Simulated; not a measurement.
# TiO: bonding charge in real space

For TiO at its listed geometry, this session asks how the density differs from that of free atoms, which states sit where, how the density follows a moved atom, how expansion changes the bonding charge and how the functional moves the density.

Computed with an electronic-structure code (DFT PBE+U, scalar-relativistic, plane waves, PAW, unless a step's input says otherwise).

**1. The starting structure**

It takes space group P-62m (No. 189, hexagonal). The conventional cell has a = 4.989 Å, b = 4.989 Å, c = 2.873 Å, α = 90.00°, β = 90.00°, γ = 120.00°. Around Ti (site symmetry -6) lie 6 O at 2.10 Å. Ti (site symmetry -62m) is surrounded by 3 O at 1.97 Å. O (site symmetry m2m) is surrounded by 5 Ti at 1.97 to 2.10 Å.

Coordinates:

```xyz
6
Lattice="4.9891 0.0000 0.0000 -2.4945 4.3207 0.0000 0.0000 0.0000 2.8733" Properties=species:S:1:pos:R:3 pbc="T T T"
Ti    2.4945    1.4402    1.4367
Ti    0.0000    2.8805    1.4367
Ti    0.0000    0.0000    0.0000
O     1.5106    2.6164    0.0000
O     1.9679    0.0000    0.0000
O    -0.9839    1.7043    0.0000
```

The structure comes from the Materials Project (structure only).

**2. Ground state at the listed geometry**

The input, input.yaml:

```yaml
crystal:
  lattice:
    - [4.989087772, 0.0, 0.0]
    - [-2.494543886, 4.3206767523, 0.0]
    - [0.0, 0.0, 2.87331344]
  atoms:
    - { symbol: Ti, position: [0.66666667, 0.33333333, 0.5] }
    - { symbol: Ti, position: [0.33333333, 0.66666667, 0.5] }
    - { symbol: Ti, position: [0.0, 0.0, 0.0] }
    - { symbol: O, position: [0.60555924, 0.60555924, 0.0] }
    - { symbol: O, position: [0.39444076, 0.0, 0.0] }
    - { symbol: O, position: [0.0, 0.39444076, 0.0] }
basis:
  ecutwfc: 500
  fft_grid_basis: typed
kpoints:
  mp_grid: { grid: [6, 6, 10] }
hamiltonian:
  xc: pbe
  hubbard: { sites: [{ species: Ti, l: d, u_eff: 4.0 }] }
  pseudopotentials: { kind: paw }
scf:
  occupations: { method: gaussian, width: 0.05 }
output:
  forces: true
  stress: true
  eigenvalues: true
  bader: true
  write_density: true
  volumetric_format: npy
  elf: true
```

The run is started by

```bash
dft run input.yaml --threads 2 --pin off --max-ram 4096MiB --backend cpu --events-out ev --progress --plain --runs-dir out
```

Standard output, shortened:

```text
Warning: RAYON_NUM_THREADS=2 ignored (pool sized by the plan → 2); use --threads N
Ti: projections on atomic orbitals take those of the free atom [Ne] 3s2 3p6 3d2 4s2, of charge +0.00 (hamiltonian.pseudopotentials.projection_atoms); the dataset's partial waves leave at most 4.1e-7 of an orbital's norm unspanned inside its sphere
O: projections on atomic orbitals take those of the free atom [He] 2s2 2p4, of charge +0.00 (hamiltonian.pseudopotentials.projection_atoms); the dataset's partial waves leave at most 1.9e-8 of an orbital's norm unspanned inside its sphere
[...]
Pseudopotentials: kind: paw
Pseudopotential: Ti, paw, valence charge 12, recommended cutoff 420 eV (normal), Ti.paw
[...]
  atom   3  Ti    -0.00000000     0.00000000     0.00000000
  atom   4  O      0.03958878     0.06856979     0.00000000
  atom   5  O     -0.07917757     0.00000000     0.00000000
  atom   6  O      0.03958878    -0.06856979     0.00000000
[...]
--- Stress (GPa, compression-positive) ---
        8.624008      -0.000000       0.000000
        0.000000       8.624008       0.000000
        0.000000       0.000000       9.431270
  P = ⅓ Tr σ = 8.8931 GPa (88.931 kbar)
--- Band table (eV; the first three rows and the last of 42) ---
[...]
Occupation matrices written to <dir>
--- Bader charges: 6 sites ---
  site symbol  charge [e]  shift [e]
     0     Ti      1.5040     0.0002
     1     Ti      1.5040     0.0002
     2     Ti      1.1968     0.0017
     3      O     -1.4016     0.0007
     4      O     -1.4016     0.0007
     5      O     -1.4016     0.0007
  estimated error of the sums over rays = 6.8e-4 e
```

Run time: 51 s. Hardware: 2 threads of Intel Xeon Platinum 8259CL at 2.50GHz (Skylake/Cascade Lake), shared host; peak memory 0.51 GiB.

**3. Density, ELF and deformation density**

Density in a lattice plane of the grid's cell (edges 4.99 and 4.99 Å, at 0.000 of the third edge), which holds Ti and O.

Values in e/Å³, 12 rows by 12 columns:
```
 6.93  2.03  0.55  1.74  4.67  3.40  0.72  0.17  0.12  0.22  1.84  6.67
 0.96  0.25  0.34  0.85  1.16  0.61  0.21  0.19  0.35  0.52  1.01  1.84
 0.11  0.11  0.18  0.28  0.28  0.21  0.28  0.85  1.74  1.27  0.52  0.22
 0.11  0.17  0.21  0.21  0.20  0.30  1.15  4.71  5.61  1.74  0.35  0.12
 0.41  0.72  0.57  0.28  0.22  0.59  3.27  7.18  4.71  0.85  0.19  0.17
 2.68  3.27  1.15  0.28  0.21  0.72  2.68  3.27  1.15  0.28  0.21  0.72
 7.32  4.72  0.91  0.18  0.16  0.39  0.72  0.59  0.30  0.21  0.61  3.40
 5.78  1.95  0.37  0.11  0.11  0.16  0.21  0.22  0.20  0.28  1.16  4.67
 1.27  0.52  0.22  0.11  0.11  0.18  0.28  0.28  0.21  0.28  0.85  1.74
 1.14  1.85  0.83  0.22  0.37  0.91  1.15  0.57  0.21  0.18  0.34  0.55
 6.85  6.75  1.85  0.52  1.95  4.72  3.27  0.72  0.17  0.11  0.25  2.03
10.17  6.85  1.14  1.27  5.78  7.32  2.68  0.41  0.11  0.11  0.96  6.93
```
Columns run along the first of these edges and rows up along the second, over one cell in 12 and 12 even steps from the bottom left corner. Atoms in the plane (fractional): Ti at (0.00, 0.00), O at (0.61, 0.61), O at (0.39, 0.00), O at (0.00, 0.39).

ELF in the same plane.

Ten even steps from ' ' (0.00) to '@' (0.84):
```
::++##==::**@@@@##++##@@@@##--..      ::++##++::
####==::==%%@@@@@@@@@@@@##--..        ::++####**
**--....++%%@@@@@@@@%%++::....::----::..--++####
..    ..--++######++--....::==**####++--::::--::
      ....::----::::....--**%%@@@@@@@@**--..    
          ..........::==##@@@@%%%%@@@@%%==..    
....::::::..........==##@@@@**++**@@@@%%==..    
==********==::....::**@@@@##----##@@@@**::  ..::
%%@@@@@@%%**--....==##@@@@##**##@@@@##--....==**
@@@@@@@@@@**--....==%%@@@@@@@@@@@@**--....==%%@@
****%%@@@@**::  ..==##%%@@@@@@%%++--....==%%@@%%
::++%%@@%%==..  ..--++**##**++--::....==##@@%%++
++%%@@%%**::      ..::::::::........::**@@@@%%++
@@@@%%++::              ............--**@@@@@@%%
@@**--..          ....::----::::....--**%%@@@@@@
--::::--::..    ::==**######++--....::==######++
==**####++::  ::**%%@@@@@@@@##==..  ..::--::::::
##**##%%**::::**@@@@@@@@@@@@%%==..    ..  ..==**
::::++##==::++@@@@##++##@@@@##==..      ..++##++
  ..++**--==@@@@##----##@@@@**::        ==##**..
```
Columns run along the first of these edges and rows up along the second, over one cell in 24 and 20 even steps from the bottom left corner. Atoms in the plane (fractional): Ti at (0.00, 0.00), O at (0.61, 0.61), O at (0.39, 0.00), O at (0.00, 0.39).

Both are smooth fields of the valence electrons: close to the nuclei they are not physical.

Maxima of ELF outside the ion cores: 0.84 in the shell around O, 0.6 Å from O; 0.80 between the atoms, 1.8 Å from Ti.

The reference for the deformation density is the superposition of neutral spherical atoms (taken from a run stopped after its first cycle, not shown).

Deformation density: the crystal less neutral atoms. These are valence pseudo-densities (PAW): inside the atomic spheres they are not the true ones.

Deformation density in a lattice plane of the grid's cell (edges 4.99 and 4.99 Å, at 0.000 of the third edge), which holds Ti and O.

Ten even steps from '0' (-250.73 × 10⁻³ e/Å³) to '9' (272.71 × 10⁻³ e/Å³):
```
233357897677544333333332
433456777776543333333223
333455667765433444544333
333444555544444566765433
333344444444456688875433
333334444445567799875433
334444444456776688764333
445555444456775577654334
556665444456766776543444
677765444456677765444456
667765434445566654445667
467754333444555544456776
788654333344444444456776
997543333333444444456779
875433333344444444456688
654333334455555444445667
333333345667765443344454
234433567777765443333333
123335788767765433333333
012346899556654433333442
```
Columns run along the first of these edges and rows up along the second, over one cell in 24 and 20 even steps from the bottom left corner. Atoms in the plane (fractional): Ti at (0.00, 0.00), O at (0.61, 0.61), O at (0.39, 0.00), O at (0.00, 0.39).

*Where does charge go when the atoms form this crystal?*

- O–Ti (1.97 Å): Δρ is +0.08 e/Å³ at the midpoint.
- Ti–Ti (2.87 Å): Δρ is −0.02 e/Å³ at the midpoint.
- O–Ti (2.10 Å): Δρ is +0.007 e/Å³ at the midpoint, so little bond charge builds up halfway.
- In all about 0.24 e an atom is rearranged against the free atoms.
- Bader charges: Ti +1.20 to +1.50 and O −1.40 e.

**4. Densities by energy window**

The windows are set from the levels of the base run, in eV from its Fermi level.

Edit input.yaml of step 2 so:

```diff
@@ -23,9 +23,27 @@
   occupations: { method: gaussian, width: 0.05 }
+  n_extra_bands: 6
 output:
   forces: true
-  stress: true
+  stress: false
   eigenvalues: true
-  bader: true
-  write_density: true
+  bader: false
+  write_density: false
   volumetric_format: npy
-  elf: true
+  band_densities:
+    - { e_range: [-0.25, 0.25] }
+    - { e_range: [-1.2, 0.0] }
+    - { e_range: [-3.73, -2.47] }
+    - { e_range: [-2.47, -1.24] }
+    - { e_range: [-9.39, -5.24] }
+    - { e_range: [-22.18, -20.51] }
+  dos:
+    e_range: [-30, 8]
+    de: 0.02
+    method: { smearing: { sigma: 0.03, scheme: gaussian } }
+    projected: { site_lists: { O: [O], Ti: [Ti] } }
+checkpoint:
+  read: start.run
+  write: ck
+  compress: false
+  write_wavefunctions: false
+  write_every: 100000
```

The run is started by

```bash
dft run input.yaml --threads 2 --pin off --max-ram 4096MiB --backend cpu --events-out ev --progress --plain --runs-dir out
```

Standard output, shortened:

```text
Warning: RAYON_NUM_THREADS=2 ignored (pool sized by the plan → 2); use --threads N
Ti: projections on atomic orbitals take those of the free atom [Ne] 3s2 3p6 3d2 4s2, of charge +0.00 (hamiltonian.pseudopotentials.projection_atoms); the dataset's partial waves leave at most 4.1e-7 of an orbital's norm unspanned inside its sphere
[...]
  e_range: [-0.25, 0.25]                        0.344444             3.8e-4           0
  e_range: [-1.2, 0]                            1.544444             2.3e-6           0
  e_range: [-3.73, -2.47]                       0.600000             1.2e-6           0
  e_range: [-2.47, -1.24]                       3.777778             1.9e-6           0
  e_range: [-9.39, -5.24]                      18.000000             2.3e-6           0
  e_range: [-22.18, -20.51]                     6.000000             7.4e-7           0
```

Run time: 6.1 s. Hardware: 2 threads of Intel Xeon Platinum 8259CL at 2.50GHz (Skylake/Cascade Lake), shared host; peak memory 0.49 GiB.

| window (eV from the Fermi level) | what it holds | electrons a cell | main Löwdin character |
| --- | --- | --- | --- |
| −22.2 to −20.5 eV | a separate group of bands (semicore or deep states) | 6.00 | O 2s (85 %) |
| −9.4 to −5.2 eV | a separate group of bands | 18.00 | O 2p (80 %) and Ti 3d (15 %) |
| −3.7 to −2.5 eV | the lower third of the occupied valence band | 0.60 | Ti 3d (70 %) and Ti 4s (20 %) |
| −2.5 to −1.2 eV | the middle third of the occupied valence band | 3.78 | Ti 3d (90 %) |
| −1.2 to 0.0 eV | the filled states just under the Fermi level | 1.54 | Ti 3d (90 %) and O 2p (10 %) |
| −0.25 to +0.25 eV | the states at the Fermi level | 0.34 | Ti 3d (85 %) and O 2p (10 %) |

Density of the states at the Fermi level, scaled to one electron a cell, in a lattice plane of the grid's cell (edges 4.99 and 4.99 Å, at 0.000 of the third edge), which holds Ti and O.

Ten even steps from ' ' (0.32 × 10⁻³ per Å³) to '@' (187.01 × 10⁻³ per Å³):
```
##++::          ......                  ..::++##
--..                                    ..::====
                                          ......
                                                
                                                
                                                
                              ....              
                          ..::::                
                          ..::                  
                                                
::..                                          ..
::..                                          ..
..                                            ..
                                                
                                                
                                                
........                                        
--==--::..                                    ::
####++::..        ......                    ::++
@@%%++::        ..::::::                  ::==%%
```
Columns run along the first of these edges and rows up along the second, over one cell in 24 and 20 even steps from the bottom left corner. Atoms in the plane (fractional): Ti at (0.00, 0.00), O at (0.61, 0.61), O at (0.39, 0.00), O at (0.00, 0.39).

Projected on a minimal set of atomic orbitals (Löwdin), they are Ti 3d (85 %) and O 2p (10 %). In space (atomic cells sized by Bader volumes) the density divides as Ti about 80 % and O about 20 %. 

(Continued in part 2 of 4.)
